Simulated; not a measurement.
# TiBr3: one candidate structure

Aim: relax TiBr3 from this start, structure reported for this formula (R-3, No. 148), and see where it ends.

Computed with an electronic-structure code (DFT PBE, scalar-relativistic, plane waves, PAW, unless a step's input says otherwise).

### 1 The structure to begin with

It takes space group R-3 (No. 148, trigonal). The conventional cell has a = 6.478 Å, b = 6.478 Å, c = 18.632 Å, α = 90.00°, β = 90.00°, γ = 120.00°. Ti (site symmetry 3) is surrounded by 6 Br at 2.58 Å. Br (site symmetry 1) is surrounded by 2 Ti at 2.58 Å.

Structure file:

```
Ti Br
1.0
     3.23900    1.87004    6.21067
    -3.23900    1.87004    6.21067
     0.00000   -3.74008    6.21067
Ti Br
2 6
Direct
  0.66640 0.66640 0.66640
  0.33360 0.33360 0.33360
  0.92090 0.57210 0.26790
  0.57210 0.26790 0.92090
  0.26790 0.92090 0.57210
  0.07910 0.42790 0.73210
  0.42790 0.73210 0.07910
  0.73210 0.07910 0.42790
```

### 2 Probe: one point at the start

The input, input.yaml:

```yaml
crystal:
  lattice:
    - [3.2390016096, 1.8700384512, 6.21067]
    - [-3.2390016096, 1.8700384512, 6.21067]
    - [0.0, -3.7400769024, 6.21067]
  atoms:
    - { symbol: Ti, position: [0.6664, 0.6664, 0.6664], spin: 1.0 }
    - { symbol: Ti, position: [0.3336, 0.3336, 0.3336], spin: 1.0 }
    - { symbol: Br, position: [0.9209, 0.5721, 0.2679] }
    - { symbol: Br, position: [0.5721, 0.2679, 0.9209] }
    - { symbol: Br, position: [0.2679, 0.9209, 0.5721] }
    - { symbol: Br, position: [0.0791, 0.4279, 0.7321] }
    - { symbol: Br, position: [0.4279, 0.7321, 0.0791] }
    - { symbol: Br, position: [0.7321, 0.0791, 0.4279] }
basis:
  ecutwfc: 420
kpoints:
  mp_grid: { grid: [3, 3, 3] }
hamiltonian:
  xc: pbe
scf:
  occupations: { method: gaussian, width: 0.1 }
  lower_state_search: "off"
output:
  forces: true
  stress: true
  eigenvalues: true
  populations: true
magnetization:
  spin_polarized: true
```

Command:

```console
> dft run input.yaml --threads 1 --pin off --max-ram 2560MiB --backend cpu --events-out ev --progress --plain --runs-dir out
```

The log of the run, shortened:

```text
[...]
SCF converged after 21 iterations
Magnetization: 2.0000 μB (34.0000 up, 32.0000 down)
Absolute magnetization: 2.2617 μB (∫|ρ↑−ρ↓|, with the PAW one-centre terms)
Spin contamination: 0.0224 ħ² per cell (⟨S²⟩ above its minimum at these occupations)
[...]
Free energy (F): -21708.165870 eV
[...]
E sigma→0 (E₀):  -21708.149844 eV
Entropy (-TS):   -0.032053 eV (-4.007 meV/atom)
Fermi energy:    5.284627 eV
[...]
--- Forces (eV/Å), atoms counted from 1 ---
  atom   1  Ti     0.00000000    -0.00000000     0.00860191
  atom   2  Ti    -0.00000000     0.00000000    -0.00860191
  atom   3  Br     0.00869078    -0.01321343     0.00294166
  atom   4  Br    -0.01578855    -0.00091972     0.00294166
  atom   5  Br     0.00709777     0.01413315     0.00294166
  atom   6  Br    -0.00869078     0.01321343    -0.00294166
  atom   7  Br     0.01578855     0.00091972    -0.00294166
  atom   8  Br    -0.00709777    -0.01413315    -0.00294166
[...]
--- Stress (GPa, compression-positive) ---
        0.319274       0.000000      -0.000000
       -0.000000       0.319274       0.000000
       -0.000000       0.000000       1.388857
  P = ⅓ Tr σ = 0.6758 GPa (6.758 kbar)
--- Band table (eV; the first three rows and the last of 12) ---
[...]
--- Löwdin populations: 8 sites ---
  site symbol       q [e]    m [muB]
     0     Ti     11.2298     1.0491
     1     Ti     11.2298     1.0491
     2     Br      7.2061    -0.0230
     3     Br      7.2061    -0.0230
     4     Br      7.2061    -0.0230
     5     Br      7.2061    -0.0230
     6     Br      7.2061    -0.0230
     7     Br      7.2061    -0.0230
  spilling = 0.004605 (of n_electrons = 66.000000)
```

Run time: 7.9 s. Hardware: 1 thread of Intel Xeon 6975P-C (Granite Rapids), shared host; peak memory 0.56 GiB.

By site:

```
atom  moment in the atom's sphere (μB)  Löwdin electrons
 Ti1                              0.83             11.23
 Ti2                              0.83             11.23
 Br3                             -0.01              7.21
 Br4                             -0.01              7.21
 Br5                             -0.01              7.21
 Br6                             -0.01              7.21
 Br7                             -0.01              7.21
 Br8                             -0.01              7.21
```

The Löwdin counts miss 0.30 of the 66 electrons, which the atomic orbitals do not span, so they are no charges.

The probe gives pressure 0.7 GPa, largest force 0.02 eV/Å, gap on this mesh none (metal). The gap decides the next run's mesh: 6×6×6 points.

### 3 Full relaxation

Changes to input.yaml since step 2:

```diff
@@ -6,4 +6,4 @@
   atoms:
-    - { symbol: Ti, position: [0.6664, 0.6664, 0.6664], spin: 1.0 }
-    - { symbol: Ti, position: [0.3336, 0.3336, 0.3336], spin: 1.0 }
+    - { symbol: Ti, position: [0.6664, 0.6664, 0.6664], spin: 0.91 }
+    - { symbol: Ti, position: [0.3336, 0.3336, 0.3336], spin: 0.91 }
     - { symbol: Br, position: [0.9209, 0.5721, 0.2679] }
@@ -17,3 +17,3 @@
 kpoints:
-  mp_grid: { grid: [3, 3, 3] }
+  mp_grid: { grid: [6, 6, 6] }
 hamiltonian:
@@ -22,3 +22,2 @@
   occupations: { method: gaussian, width: 0.1 }
-  lower_state_search: "off"
 output:
@@ -30 +29,6 @@
   spin_polarized: true
+relax:
+  adjacent_minimum: "off"
+  f_tol: 0.01
+  max_steps: 80
+  cell: { stress_tol: 0.05 }
```

Command:

```console
> dft run input.yaml --threads 1 --pin off --max-ram 2560MiB --backend cpu --events-out ev --progress --plain --runs-dir out
```

The log of the run:

```text
Warning: RAYON_NUM_THREADS=1 ignored (pool sized by the plan → 1); use --threads N
Engine: dft, x86_64-unknown-linux-gnu
Pseudopotentials: kind: paw
Pseudopotential: Ti, paw, valence charge 12, recommended cutoff 420 eV (normal), Ti.paw
Pseudopotential: Br, paw, valence charge 7, recommended cutoff 420 eV (normal), Br.paw
Functional definition: PBE
  parameter kappa = 0.804
  parameter beta = 0.06672455060314922
  exchange = pbe_x(kappa = kappa, mu = beta*pi^2/3)
  correlation = pbe_c(beta = beta)
Crystal: 8 atoms, lattice volume = 225.710 Å³
Basis set: ecut = 420 eV, 4401 PW (Γ), exchange–correlation on 100×100×100 points (8 copies of the dense FFT grid, shifted against one another)
Bands: 42, of which v1, the nominal top of the filled ones, is band 33 counted from 1 (32 counted from 0)
Symmetry: 6 space group operations
Space group: R-3 (ITA 148), of the structure as read, at distance tolerance 6.1e-5 Å
Magnetic group: BNS 148.17 (UNI 1247), of the structure as read, at distance tolerance 6.1e-5 Å
k-points: 40 of 216
Non-local potential: Ti, projectors of the file, l = 0: 3, l = 1: 2, l = 2: 3, l = 3: 1
Non-local potential: Br, projectors of the file, l = 0: 2, l = 1: 2, l = 2: 2
PAW form: soft (Blöchl's): semilocal exchange-correlation on the pseudo side does not see the compensation charge
PAW one-centre angular grid: Ti, 590 points (default); XC on 64 Gauss nodes
PAW one-centre angular grid: Br, 110 points (default); XC on 64 Gauss nodes
Initial density: superposition of atomic densities (chi_scale 0.1, normalization cell, long waves kept (reshape's long-wave potential 0.05 eV rms))
Starting moments: Σ|m| = 1.82 μB on 2 of 8 sites
Initial wavefunctions: pseudopotential atomic-orbital guess
Functional: x = pbe(κ = 0.804, μ = 0.2195149727645171), c = pbe(β = 0.06672455060314922)
SCF iter   1: F=—  HF=-21709.150264 eV  |F-HF|=—  |Δ(HF+E_count)|=         —  Δρ=1.96e-2 (↑1.96e-2 ↓1.54e-2)  dr2=8.20e0  dr2_m=7.80e-2  M=2.000 μB ∫|m|=2.144 μB  β_m=0.30  ethr=3.10e-3  ⟨swp⟩=9.2  Hψ=15790  notcnv=0
Mixer restart at iter 1: flushing history
preconditioner: auto → Kerker (q_TF=auto, 2.223 Å⁻¹)  [metal: Δε(μ)=0.007 eV  Ē_g=7.359 eV  σ=0.100 eV  W_gap=0.04  n_scr=46 (ndim 8)  ℏωp=17.5 eV  f_vac=0.019  D(μ)=7.72/eV (n_scr^D=58)]
spin=Collinear: Kerker preconditioning applied to the charge; magnetization (m = ρ↑ − ρ↓) channel mixes plain (no charge-response kernel on spin).
SCF iter   2: F=—  HF=-21709.027297 eV  |F-HF|=—  |Δ(HF+E_count)|=   1.23e-1  Δρ=1.32e-2 (↑1.32e-2 ↓1.12e-2)  dr2=4.72e0  dr2_m=3.60e-2  M=2.000 μB ∫|m|=2.181 μB  β_m=0.64  ethr=3.10e-3  ⟨swp⟩=2.3  Hψ=4682  notcnv=0  defer=160
SCF iter   3: F=—  HF=-21708.162212 eV  |F-HF|=—  |Δ(HF+E_count)|=   8.65e-1  Δρ=3.20e-3 (↑3.20e-3 ↓2.88e-3)  dr2=2.86e-1  dr2_m=6.43e-4  M=2.000 μB ∫|m|=2.276 μB  β_m=0.78  ethr=3.10e-3  ⟨swp⟩=2.7  Hψ=5594  notcnv=0  defer=160
SCF iter   4: F=—  HF=-21708.155730 eV  |F-HF|=—  |Δ(HF+E_count)|=         —  Δρ=1.70e-3 (↑1.70e-3 ↓1.41e-3)  dr2=5.33e-2  dr2_m=2.87e-4  M=2.000 μB ∫|m|=2.273 μB  β_m=0.78  ethr=4.33e-4  ⟨swp⟩=3.0  Hψ=6026  notcnv=0  defer=160
Mixer restart at iter 4: flushing history
SCF iter   5: F=—  HF=-21708.162730 eV  |F-HF|=—  |Δ(HF+E_count)|=   7.00e-3  Δρ=9.83e-4 (↑9.83e-4 ↓8.19e-4)  dr2=2.38e-2  dr2_m=1.73e-4  M=2.000 μB ∫|m|=2.276 μB  β_m=0.89  ethr=8.08e-5  ⟨swp⟩=2.6  Hψ=5396  notcnv=0  defer=160
SCF iter   6: F=—  HF=-21708.167488 eV  |F-HF|=—  |Δ(HF+E_count)|=   4.76e-3  Δρ=7.10e-4 (↑7.10e-4 ↓4.01e-4)  dr2=5.71e-3  dr2_m=1.30e-4  M=2.000 μB ∫|m|=2.270 μB  β_m=0.89  ethr=3.61e-5  ⟨swp⟩=3.0  Hψ=6031  notcnv=0  defer=160
SCF iter   7: F=—  HF=-21708.169199 eV  |F-HF|=—  |Δ(HF+E_count)|=   1.71e-3  Δρ=2.55e-4 (↑2.55e-4 ↓1.23e-4)  dr2=4.03e-4  dr2_m=2.86e-5  M=2.000 μB ∫|m|=2.270 μB  β_m=0.94  ethr=8.65e-6  ⟨swp⟩=2.0  Hψ=6086  notcnv=0  defer=160
SCF iter   8: F=—  HF=-21708.169501 eV  |F-HF|=—  |Δ(HF+E_count)|=   3.02e-4  Δρ=1.85e-4 (↑1.85e-4 ↓7.27e-5)  dr2=1.72e-4  dr2_m=1.29e-5  M=2.000 μB ∫|m|=2.268 μB  β_m=0.97  ethr=6.11e-7  ⟨swp⟩=2.4  Hψ=6572  notcnv=0  defer=160
SCF iter   9: F=—  HF=-21708.169559 eV  |F-HF|=—  |Δ(HF+E_count)|=   5.76e-5  Δρ=1.26e-4 (↑1.26e-4 ↓4.30e-5)  dr2=4.35e-5  dr2_m=7.13e-6  M=2.000 μB ∫|m|=2.269 μB  β_m=0.99  ethr=2.61e-7  ⟨swp⟩=2.5  Hψ=5934  notcnv=0  defer=160
SCF iter  10: F=—  HF=-21708.169595 eV  |F-HF|=—  |Δ(HF+E_count)|=   3.59e-5  Δρ=5.89e-5 (↑5.89e-5 ↓1.55e-5)  dr2=6.61e-6  dr2_m=1.72e-6  M=2.000 μB ∫|m|=2.269 μB  β_m=0.99  ethr=6.60e-8  ⟨swp⟩=2.0  Hψ=5893  notcnv=0  defer=160
SCF iter  11: F=—  HF=-21708.169602 eV  |F-HF|=—  |Δ(HF+E_count)|=   7.24e-6  Δρ=2.63e-5 (↑2.63e-5 ↓6.53e-6)  dr2=1.21e-6  dr2_m=3.41e-7  M=2.000 μB ∫|m|=2.269 μB  β_m=1.00  ethr=1.00e-8  ⟨swp⟩=2.0  Hψ=6052  notcnv=0  defer=160
SCF iter  12: F=—  HF=-21708.169603 eV  |F-HF|=—  |Δ(HF+E_count)|=   1.30e-6  Δρ=3.03e-6 (↑3.03e-6 ↓2.22e-6)  dr2=1.32e-7  dr2_m=2.58e-9  M=2.000 μB ∫|m|=2.269 μB  β_m=1.00  ethr=1.83e-9  ⟨swp⟩=2.0  Hψ=6088  notcnv=0  defer=160
SCF iter  13: F=—  HF=-21708.169603 eV  |F-HF|=—  |Δ(HF+E_count)|=   1.51e-7  Δρ=3.11e-6 (↑3.11e-6 ↓1.66e-6)  dr2=7.64e-8  dr2_m=2.83e-9  M=2.000 μB ∫|m|=2.269 μB  β_m=1.00  ethr=1.52e-10  ⟨swp⟩=5.8  Hψ=12983  notcnv=0
SCF iter  14: F=-21708.169603 eV  HF=-21708.169603 eV  |F-HF|=1.55e-9  |Δ(HF+E_count)|=   3.65e-8  Δρ=5.34e-7 (↑5.34e-7 ↓3.07e-7)  dr2=2.30e-9  dr2_m=8.29e-11  M=2.000 μB ∫|m|=2.269 μB  ethr=1.16e-10  ⟨swp⟩=3.9  Hψ=9788  notcnv=0
SCF 1 converged in 14 iterations: F = -21708.169603 eV  dr2 = 2.30e-9
relax step   1: F+E_penalty+E_count = -21708.16960337 eV  Δ(F+E_penalty+E_count) = +0.000e0 eV  max|allowed force component| = 1.834e-2 eV/Å  Δτ_max = 0.0000 Å  P = +0.665 GPa  Ω = 225.710 Å³  (14 SCF iters, dr2 threshold 1.00e-7 eV, accepted)
[... from here on, the SCF cycles and remarks between the steps are left out ...]
relax step   2: F+E_penalty+E_count = -21708.23247659 eV  Δ(F+E_penalty+E_count) = -6.287e-2 eV  max|allowed force component| = 7.862e-2 eV/Å  Δτ_max = 0.0828 Å  P = +0.387 GPa  Ω = 241.198 Å³  energy of the carried Pulay correction = -1.134e-3 eV  (11 SCF iters, dr2 threshold 8.00e-7 eV, accepted)
relax step   3: F+E_penalty+E_count = -21708.23748239 eV  Δ(F+E_penalty+E_count) = -5.006e-3 eV  max|allowed force component| = 1.286e-1 eV/Å  Δτ_max = 0.0351 Å  P = -0.195 GPa  Ω = 248.444 Å³  energy of the carried Pulay correction = -1.639e-3 eV  (9 SCF iters, dr2 threshold 8.00e-7 eV, accepted)
relax step   4: F+E_penalty+E_count = -21708.25233591 eV  Δ(F+E_penalty+E_count) = -1.485e-2 eV  max|allowed force component| = 1.628e-2 eV/Å  Δτ_max = 0.0358 Å  P = -0.018 GPa  Ω = 250.043 Å³  energy of the carried Pulay correction = -1.749e-3 eV  (8 SCF iters, dr2 threshold 8.00e-7 eV, accepted)
relax step   5: F+E_penalty+E_count = -21708.25439367 eV  Δ(F+E_penalty+E_count) = -2.058e-3 eV  max|allowed force component| = 9.386e-3 eV/Å  Δτ_max = 0.0273 Å  P = +0.063 GPa  Ω = 252.215 Å³  energy of the carried Pulay correction = -1.896e-3 eV  (10 SCF iters, dr2 threshold 1.66e-8 eV, accepted)
relax step   6: F+E_penalty+E_count = -21708.25430321 eV  Δ(F+E_penalty+E_count) = +9.046e-5 eV  max|allowed force component| = 1.473e-2 eV/Å  Δτ_max = 0.0037 Å  P = -0.094 GPa  Ω = 252.542 Å³  energy of the carried Pulay correction = -1.918e-3 eV  (9 SCF iters, dr2 threshold 1.55e-8 eV, rejected (line search))
relax step   7: F+E_penalty+E_count = -21708.25450067 eV  Δ(F+E_penalty+E_count) = -1.070e-4 eV  max|allowed force component| = 4.283e-4 eV/Å  Δτ_max = 0.0012 Å  P = +0.003 GPa  Ω = 252.389 Å³  energy of the carried Pulay correction = -1.908e-3 eV  (12 SCF iters, accepted)
relax step   8: F+E_penalty+E_count = -21708.26050720 eV  Δ(F+E_penalty+E_count) = -6.007e-3 eV  max|allowed force component| = 2.395e-4 eV/Å  Δτ_max = 0.0000 Å  P = +0.051 GPa  Ω = 252.389 Å³  stress off target by 1.14e-1 GPa  SCF on the basis re-selected at this cell (its energy is not comparable with the rows above)  (12 SCF iters)
relax step   9: F+E_penalty+E_count = -21708.26191188 eV  Δ(F+E_penalty+E_count) = -1.405e-3 eV  max|allowed force component| = 2.068e-3 eV/Å  Δτ_max = 0.0147 Å  P = +0.041 GPa  Ω = 254.900 Å³  energy of the carried Pulay correction = -1.783e-4 eV  (10 SCF iters, dr2 threshold 3.24e-8 eV, accepted)
relax step  10: F+E_penalty+E_count = -21708.26278933 eV  Δ(F+E_penalty+E_count) = -8.775e-4 eV  max|allowed force component| = 2.925e-3 eV/Å  Δτ_max = 0.0228 Å  P = +0.032 GPa  Ω = 259.370 Å³  energy of the carried Pulay correction = -5.450e-4 eV  (10 SCF iters, dr2 threshold 1.34e-8 eV, accepted)
relax step  11: F+E_penalty+E_count = -21708.26277631 eV  Δ(F+E_penalty+E_count) = +1.301e-5 eV  max|allowed force component| = 6.137e-4 eV/Å  Δτ_max = 0.0089 Å  P = +0.009 GPa  Ω = 261.447 Å³  energy of the carried Pulay correction = -7.391e-4 eV  (13 SCF iters, accepted)
relax step  12: F+E_penalty+E_count = -21708.26272280 eV  Δ(F+E_penalty+E_count) = +5.351e-5 eV  max|allowed force component| = 2.255e-4 eV/Å  Δτ_max = 0.0028 Å  P = +0.001 GPa  Ω = 262.139 Å³  energy of the carried Pulay correction = -8.073e-4 eV  (11 SCF iters, accepted)
relax step  13: F+E_penalty+E_count = -21708.26333898 eV  Δ(F+E_penalty+E_count) = -6.162e-4 eV  max|allowed force component| = 2.770e-4 eV/Å  Δτ_max = 0.0000 Å  P = -0.005 GPa  Ω = 262.139 Å³  stress off target by 5.46e-3 GPa  SCF on the basis re-selected at this cell (its energy is not comparable with the rows above)  (11 SCF iters)
basis re-selected at this cell: Δ(F+E_penalty+E_count) = -6.162e-4 eV, ΔP = -0.006 GPa vs the last step (what re-selecting the basis moved, of the pressure what is left beyond the Pulay correction that the steps carried, after the strain that the cell walked since its last selection, with what the two solves' SCF thresholds leave and, on support functions, any second-order correction that the steps lacked; it is no measure of the basis error at this ecutwfc). This SCF's stress stands 5.46e-3 GPa from its target on what of the cell is left free (relax.cell.stress_tol is 5.00e-2 GPa) and its largest allowed force component is 2.77e-4 eV/Å (relax.f_tol is 1.00e-2 eV/Å): within both
SCF converged after 11 iterations
Magnetization: 2.0000 μB (34.0000 up, 32.0000 down)
Absolute magnetization: 2.2723 μB (∫|ρ↑−ρ↓|, with the PAW one-centre terms)
Spin contamination: 0.0215 ħ² per cell (⟨S²⟩ above its minimum at these occupations)
Per-site moments (μB) at R_I (Å): [(0.8336479365070997, 1.0678320553893157), (0.8336479365070997, 1.0678320553893157), (-0.013846218493297367, 1.067832055389316), (-0.013846218493297313, 1.067832055389316), (-0.013846218493297204, 1.0678320553893157), (-0.013846218493297396, 1.067832055389316), (-0.013846218493297355, 1.067832055389316), (-0.01384621849329716, 1.0678320553893157)]
Free energy (F): -21708.263339 eV
Harris-Foulkes:  -21708.263339 eV  (|F-HF|=0.00e0)
Internal energy: -21708.237443 eV  (E = F + TS)
E sigma→0 (E₀):  -21708.250391 eV
Entropy (-TS):   -0.025896 eV (-3.237 meV/atom)
Fermi energy:    3.846985 eV
--- Per-component energies (eV) ---
  E_band       = -708.240341
  E_kinetic    = 1338.672184
  E_local      = -5501.925225  (includes V_loc(G=0)·N_el)
  E_nonlocal   = 439.471985
  E_hartree    = 2143.746074
  E_xc         = -1779.022249
  E_vxc        = -861.430907  (∫ρ·V_xc dr)
  E_paw        = -15575.055605  (= ΣΔE_a)
  E_vpaw       = -410.520808  (= ΣTr[D̂ρ^β])
  E_aug_tail   = 0.000205  (compensation charges beyond the density's cutoff)
  E_ewald      = -2774.124811
  E_smearing   = -0.025896  (= −TS)
  E_closure    = -0.000000  (closes the sum)
  Σ components = -21708.263339   (vs F -21708.263339, Δ=0.00e0)
--- Forces (eV/Å), atoms counted from 1 ---
  atom   1  Ti     0.00000000     0.00000000     0.00020080
  atom   2  Ti     0.00000000    -0.00000000    -0.00020080
  atom   3  Br     0.00017719    -0.00021751    -0.00007111
  atom   4  Br    -0.00027696    -0.00004470    -0.00007111
  atom   5  Br     0.00009977     0.00026220    -0.00007111
  atom   6  Br    -0.00017719     0.00021751     0.00007111
  atom   7  Br     0.00027696     0.00004470     0.00007111
  atom   8  Br    -0.00009977    -0.00026220     0.00007111
  max |Σ_I F_I| component: 5.69e-19 eV/Å
--- Stress (GPa, compression-positive) ---
       -0.005462       0.000000       0.000000
       -0.000000      -0.005462       0.000000
       -0.000000       0.000000      -0.003758
  P = ⅓ Tr σ = -0.0049 GPa (-0.049 kbar)
--- Band table (eV; the first three rows and the last of 80) ---
  k-point 0 ↑: bands = ["-54.6130", "-54.6107", "-30.9124", "-30.9124", "-30.8901", "-30.8901", "-30.7808", "-30.7724", "-12.1383", "-11.5744", "-11.3972", "-11.3972", "-11.3714", "-11.3714", "-1.5833", "-1.4847", "-0.8476", "-0.8476", "-0.7641", "-0.7641", "-0.5050", "-0.0918", "-0.0918", "0.0819", "0.2987", "0.2987", "0.7085", "1.3179", "1.3972", "1.3972", "1.7662", "1.7662", "3.7808", "3.7977", "3.8754", "3.8754", "4.1208", "4.1208", "5.6858", "5.6858", "5.7255", "5.7255"]
[... 3 lines left out ...]
--- Relaxed structure (11 steps of the walk, 10 accepted, 2 SCFs on fresh bases) ---
  F+E_penalty+E_count = -21708.26333898 eV   max|allowed force component| = 2.770e-4 eV/Å   (the final SCF, on the basis selected at the relaxed cell)
  cell:  # Å, volume = 262.1387 Å³
    - [3.2545289819296417, 1.8790031838025172, 7.1443749052192285]
    - [-3.2545289819296417, 1.8790031838025172, 7.1443749052192285]
    - [-9.888416859824514e-19, -3.758006367605034, 7.1443749052192285]
  atoms:
    - { symbol: Ti, position: [0.6666606943918668, 0.6666606943918668, 0.6666606943918668] }
    - { symbol: Ti, position: [0.333339305608133, 0.333339305608133, 0.333339305608133] }
    - { symbol: Br, position: [0.9299408024649325, 0.5767587809954726, 0.2830151560378975] }
    - { symbol: Br, position: [0.5767587809954726, 0.28301515603789756, 0.9299408024649325] }
    - { symbol: Br, position: [0.2830151560378975, 0.9299408024649326, 0.5767587809954725] }
    - { symbol: Br, position: [0.07005919753506745, 0.4232412190045274, 0.7169848439621023] }
    - { symbol: Br, position: [0.42324121900452727, 0.7169848439621024, 0.0700591975350674] }
    - { symbol: Br, position: [0.7169848439621025, 0.07005919753506734, 0.42324121900452727] }
--- Löwdin populations: 8 sites ---
  site symbol       q [e]    m [muB]
     0     Ti     11.2153     1.0503
     1     Ti     11.2153     1.0503
     2     Br      7.2110    -0.0234
     3     Br      7.2110    -0.0234
     4     Br      7.2110    -0.0234
     5     Br      7.2110    -0.0234
     6     Br      7.2110    -0.0234
     7     Br      7.2110    -0.0234
  spilling = 0.004595 (of n_electrons = 66.000000)
```

Run time: 6.9 min. Hardware: 1 thread of Intel Xeon 6975P-C (Granite Rapids), shared host; peak memory 0.99 GiB.

The steps of the relaxation:

| step | E - E(step 1) (eV/cell) | largest force component (eV/Å) | pressure (GPa) | volume (Å³) |
| --- | --- | --- | --- | --- |
| 1 | 0.0000 | 0.0183 | 0.67 | 225.71 |
| 2 | -0.0629 | 0.0786 | 0.39 | 241.20 |
| 3 | -0.0679 | 0.1286 | -0.19 | 248.44 |
| 4 | -0.0827 | 0.0163 | -0.02 | 250.04 |
| 5 | -0.0848 | 0.0094 | 0.06 | 252.21 |
| 6 | -0.0847 | 0.0147 | -0.09 | 252.54 |
| 7 | -0.0849 | 0.0004 | 0.00 | 252.39 |
| 8 | -0.0909 | 0.0002 | 0.05 | 252.39 |
| 9 | -0.0923 | 0.0021 | 0.04 | 254.90 |
| 10 | -0.0932 | 0.0029 | 0.03 | 259.37 |
| 11 | -0.0932 | 0.0006 | 0.01 | 261.45 |
| 12 | -0.0931 | 0.0002 | 0.00 | 262.14 |
| 13 | -0.0937 | 0.0003 | 0.00 | 262.14 |

Step 1 is the start. Steps 8, 13 each repeat the geometry before them on a plane-wave basis chosen anew, so the energy can jump there without any move. Step 6 was tried and not accepted.

Lengths and angles in the start's conventional setting:

|  | before | after | change |
| --- | --- | --- | --- |
| a (Å) | 6.478 | 6.509 | +0.5 % |
| b (Å) | 6.478 | 6.509 | +0.5 % |
| c (Å) | 18.632 | 21.433 | +15.0 % |
| volume (Å³/atom) | 28.21 | 32.77 | +16.1 % |
| shortest distance (Å) | 2.583 | 2.589 | +0.2 % |
| space group (0.01 Å) | R-3 | R-3 | same |

The end holds layers, chains or molecules that no bond joins, and this functional has no dispersion term, so the space between them comes out too large.

The run keeps the 6 symmetry operations of the start, so it could not have lowered the symmetry.

Per atom:

```
atom  moment in the atom's sphere (μB)  Löwdin electrons
 Ti1                              0.83             11.22
 Ti2                              0.83             11.22
 Br3                             -0.01              7.21
 Br4                             -0.01              7.21
 Br5                             -0.01              7.21
 Br6                             -0.01              7.21
 Br7                             -0.01              7.21
 Br8                             -0.01              7.21
```

The Löwdin counts miss 0.30 of the 66 electrons, which the atomic orbitals do not span, so they are no charges.

[end of part 1 of 2]
